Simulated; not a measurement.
# SrTl: response to strain

SrTl is deformed so: z strained by +2 % at fixed volume. What stress and forces result, by LAPW, PAW and all-electron datasets made for the crystal?

Program: an electronic-structure code. Level of theory: DFT PBE, scalar-relativistic. These are calculated values, not measurements.

### 1 Starting point

The structure is cubic, space group Pm-3m (No. 221). The conventional cell has a = 4.032 Å, b = 4.032 Å, c = 4.032 Å, α = 90.00°, β = 90.00°, γ = 90.00°. Sr (site symmetry m-3m) has 8 Tl at 3.49 Å as nearest neighbours. Tl (site symmetry m-3m) is surrounded by 8 Sr at 3.49 Å.

As a file:

```
Sr Tl
1.0
     4.03200    0.00000    0.00000
     0.00000    4.03200    0.00000
     0.00000    0.00000    4.03200
Sr Tl
1 1
Direct
  0.00000 0.00000 0.00000
  0.50000 0.50000 0.50000
```

Atoms are numbered in the order of the input: Sr1, Tl2.

### 2 After the deformation

Space group Pm-3m before, P4/mmm after.

### 3 LAPW, all electrons

input.yaml

```yaml
crystal:
  lattice:
    - [3.9922748934, 0.0, 0.0]
    - [0.0, 3.9922748934, 0.0]
    - [0.0, 0.0, 4.11264]
  atoms:
    - { symbol: Sr, position: [0.0, 0.0, 0.0] }
    - { symbol: Tl, position: [0.5, 0.5, 0.5] }
kpoints:
  mp_grid: { grid: [9, 9, 9] }
scf:
  occupations: { method: fermi_dirac, width: 0.05 }
hamiltonian:
  xc: pbe
  pseudopotentials: { kind: all_electron, lapw: { basis_error: 0.00025 } }
output:
  forces: true
  stress: true
  eigenvalues: true
```

Standard output, shortened:

```text
LAPW: plane waves up to 6.479 Å⁻¹, error target 2.5e-4 eV per atom; small_component_spin mean_spin; Sr in spheres of 1.649 Å, 26 of its electrons in bands, Dirac shells []; Tl in spheres of 1.843 Å, 35 of its electrons in bands, Dirac shells []
[...]
Pseudopotentials: kind: all_electron
Pseudopotential: Sr, LAPW, valence charge 26, Koelling and Harmon's equation, gaussian nucleus
Pseudopotential: Tl, LAPW, valence charge 35, Koelling and Harmon's equation, gaussian nucleus
Functional definition: PBE
[...]
Crystal: 2 atoms, lattice volume = 65.548 Å³
Basis set: ecut = 159.9108607000356 eV, 297 PW (Γ), exchange–correlation at level 2
Bands: 37, of which v1, the nominal top of the filled ones, is band 31 counted from 1 (30 counted from 0)
Symmetry: 16 space group operations
Space group: P4/mmm (ITA 123), of the structure as read, at distance tolerance 4.0e-5 Å
k-points: 75 of 729
[...]
SCF iter   1: F=—  HF=-637296.223373 eV  |F-HF|=—  |Δ(HF+E_count)|=         —  Δρ=5.51e-3  dr2=3.50e-2  ethr=5.75e-5  ⟨swp⟩=3.1  Hψ=17194  notcnv=0
[...]
the basis was enlarged: its passes take 42.0 KiB over the memory plan, 1 of 1 planned eigensolver slots
[...]
SCF iter   9: F=-637296.170112 eV  HF=-637296.170112 eV  |F-HF|=1.05e-7  |Δ(HF+E_count)|=   1.85e-6  Δρ=1.37e-5  dr2=8.66e-8  ethr=4.31e-10  ⟨swp⟩=2.9  Hψ=8555  notcnv=0
[...]
SCF converged after 9 iterations
Free energy (F): -637296.170112 eV
[...]
E sigma→0 (E₀):  -637296.163713 eV
Entropy (-TS):   -0.012799 eV (-6.399 meV/atom)
Fermi energy:    12.140344 eV
[...]
--- Forces (eV/Å), atoms counted from 1 ---
  atom   1  Sr     0.00000000     0.00000000     0.00000000
  atom   2  Tl     0.00000000     0.00000000     0.00000000
[...]
--- Stress (GPa, compression-positive) ---
        1.940165       0.000000       0.000000
        0.000000       1.940165       0.000000
        0.000000       0.000000       1.474164
  P = ⅓ Tr σ = 1.7848 GPa (17.848 kbar)
--- Band table (eV; the first three rows and the last of 75) ---
[...]
```

It took 24 s on 1 thread, shared host.

Read from it: pressure 1.78 GPa; no gap.

### 4 PAW with frozen cores

Changes to input.yaml since step 3:

```diff
@@ -14,3 +14,3 @@
   xc: pbe
-  pseudopotentials: { kind: all_electron, lapw: { basis_error: 0.00025 } }
+  pseudopotentials: { kind: paw }
 output:
@@ -19 +19,2 @@
   eigenvalues: true
+  efg: { contact_densities: true }
```

Standard output, shortened:

```text
Sr, Tl: output.efg is read without spin–orbit coupling, which moves field gradients at and beside such atoms by some per cent and up to a factor of two; PAW files take it under magnetization.noncollinear and magnetization.spin_orbit
[...]
Pseudopotentials: kind: paw
Pseudopotential: Sr, paw, valence charge 10, recommended cutoff 420 eV (normal)
Pseudopotential: Tl, paw, valence charge 13, recommended cutoff 420 eV (normal)
Functional definition: PBE
[...]
Crystal: 2 atoms, lattice volume = 65.548 Å³
Basis set: ecut = 420 eV, 1301 PW (Γ), exchange–correlation on 54×54×60 points (8 copies of the dense FFT grid, shifted against one another)
Bands: 16, of which v1, the nominal top of the filled ones, is band 12 counted from 1 (11 counted from 0)
Symmetry: 16 space group operations
Space group: P4/mmm (ITA 123), of the structure as read, at distance tolerance 4.0e-5 Å
k-points: 75 of 729
[...]
--- Forces (eV/Å), atoms counted from 1 ---
  atom   1  Sr     0.00000000     0.00000000     0.00000000
  atom   2  Tl     0.00000000    -0.00000000     0.00000000
[...]
--- Stress (GPa, compression-positive) ---
        1.941071       0.000000       0.000000
        0.000000       1.941071       0.000000
        0.000000       0.000000       1.474549
  P = ⅓ Tr σ = 1.7856 GPa (17.856 kbar)
--- PAW observables at the nuclei: V_zz in 10²¹ V/m², potentials from the cell's mean, atoms counted from 1 ---
  atom   1  Sr V_zz =    -0.315159   η = 0.0000   by run symmetry: allowed
            electrostatic potential = -5510.522688 V   contact ρ = 401076.358386 e/Å³
  atom   2  Tl V_zz =    -2.642894   η = 0.0000   by run symmetry: allowed
            electrostatic potential = -17132.185867 V   contact ρ = 15283581.585039 e/Å³
--- Band table (eV; the first three rows and the last of 75) ---
  k-point 0: bands = ["-26.7392", "-8.7084", "-8.6890", "-8.6890", "-2.4235", "-2.4058", "-2.2972", "-2.2972", "-2.2875", "1.1775", "10.2684", "10.3176", "11.6377", "12.1024", "12.1024", "13.5153"]
[...]
```

It took 5.3 s on 1 thread, shared host.

In short: pressure 1.79 GPa; no gap; Vzz Sr1 -0.32 (η = 0.00), Tl2 -2.64 (η = 0.00) (10²¹ V/m²).

### 5 All-electron PAW on datasets made for the crystal

Changes to input.yaml since step 4:

```diff
@@ -14,3 +14,3 @@
   xc: pbe
-  pseudopotentials: { kind: paw }
+  pseudopotentials: { kind: all_electron, datasets: crystal }
 output:
```

Standard output, shortened:

```text
[...]
band count auto-derived: 18 (N_el = 23.0; filled up to band 12; 16 by the electrons, moments and atoms)
Sr, Tl: output.efg is read without spin–orbit coupling, which moves field gradients at and beside such atoms by some per cent and up to a factor of two; PAW files take it under magnetization.noncollinear and magnetization.spin_orbit
[...]
Pseudopotentials: kind: all_electron
Pseudopotential: Sr, paw, valence charge 10, recommended cutoff 240 eV (normal), Koelling and Harmon's equation, gaussian nucleus
Pseudopotential: Tl, paw, valence charge 13, recommended cutoff 240 eV (normal), Koelling and Harmon's equation, gaussian nucleus
Functional definition: PBE
[...]
Crystal: 2 atoms, lattice volume = 65.548 Å³
Basis set: ecut = 240 eV, 539 PW (Γ), exchange–correlation on 48×48×48 points (8 copies of the dense FFT grid, shifted against one another)
[...]
--- Forces (eV/Å), atoms counted from 1 ---
  atom   1  Sr    -0.00000000    -0.00000000     0.00000000
  atom   2  Tl    -0.00000000    -0.00000000     0.00000000
[...]
--- Stress (GPa, compression-positive) ---
        1.940859       0.000000       0.000000
        0.000000       1.940859       0.000000
        0.000000       0.000000       1.475243
  P = ⅓ Tr σ = 1.7857 GPa (17.857 kbar)
--- PAW observables at the nuclei: V_zz in 10²¹ V/m², potentials from the cell's mean, atoms counted from 1 ---
  atom   1  Sr V_zz =    -0.309032   η = 0.0000   by run symmetry: allowed
            electrostatic potential = -5510.488853 V   contact ρ = 401146.412286 e/Å³
  atom   2  Tl V_zz =    -2.641863   η = 0.0000   by run symmetry: allowed
            electrostatic potential = -17132.268915 V   contact ρ = 15273645.407130 e/Å³
--- Band table (eV; the first three rows and the last of 75) ---
  k-point 0: bands = ["-23.7075", "-5.6763", "-5.6569", "-5.6569", "0.6157", "0.6331", "0.7423", "0.7423", "0.7522", "4.2099", "13.3012", "13.3505", "14.6690", "15.1338", "15.1338", "16.5489"]
[...]
```

Wall time 9.4 s (1 thread, shared host).

In short: pressure 1.79 GPa; no gap; Vzz Sr1 -0.31 (η = 0.00), Tl2 -2.64 (η = 0.00) (10²¹ V/m²).

### 6 Stress and forces compared

Stress (GPa, compression positive):

| method | xx | yy | zz | yz | xz | xy |
| --- | --- | --- | --- | --- | --- | --- |
| LAPW | 1.94 | 1.94 | 1.47 | 0.00 | 0.00 | 0.00 |
| PAW | 1.94 | 1.94 | 1.47 | 0.00 | 0.00 | 0.00 |
| crystal datasets | 1.94 | 1.94 | 1.48 | 0.00 | 0.00 | 0.00 |

```
          method  pressure (GPa)  Vzz Sr1 (10²¹ V/m²)  Vzz Tl2 (10²¹ V/m²)  SCF cycles, all passes   time
            LAPW            1.78                    –                    –                       9   24 s
             PAW            1.79                -0.32                -2.64                       6  5.3 s
crystal datasets            1.79                -0.31                -2.64                       8  9.4 s
```

### 7 Summary of results

```
                                 quantity                                           value
                                 pressure  LAPW 1.78, PAW 1.79, crystal datasets 1.79 GPa
largest shear or deviatoric stress (LAPW)                                        0.31 GPa
```

What this shows: The largest part of the stress beyond the pressure is 0.31 GPa in size, in the zz component; the atoms are carried along and not relaxed. No run of the undeformed cell stands beside it, so the pressure holds what the given cell had before the change. PAW: stress within 0.01 GPa of LAPW. Crystal datasets: stress within 0.01 GPa of LAPW. Spin-orbit coupling is left out, though the cell holds Tl; in elements this heavy it can shift bands and gaps by tenths of an eV.
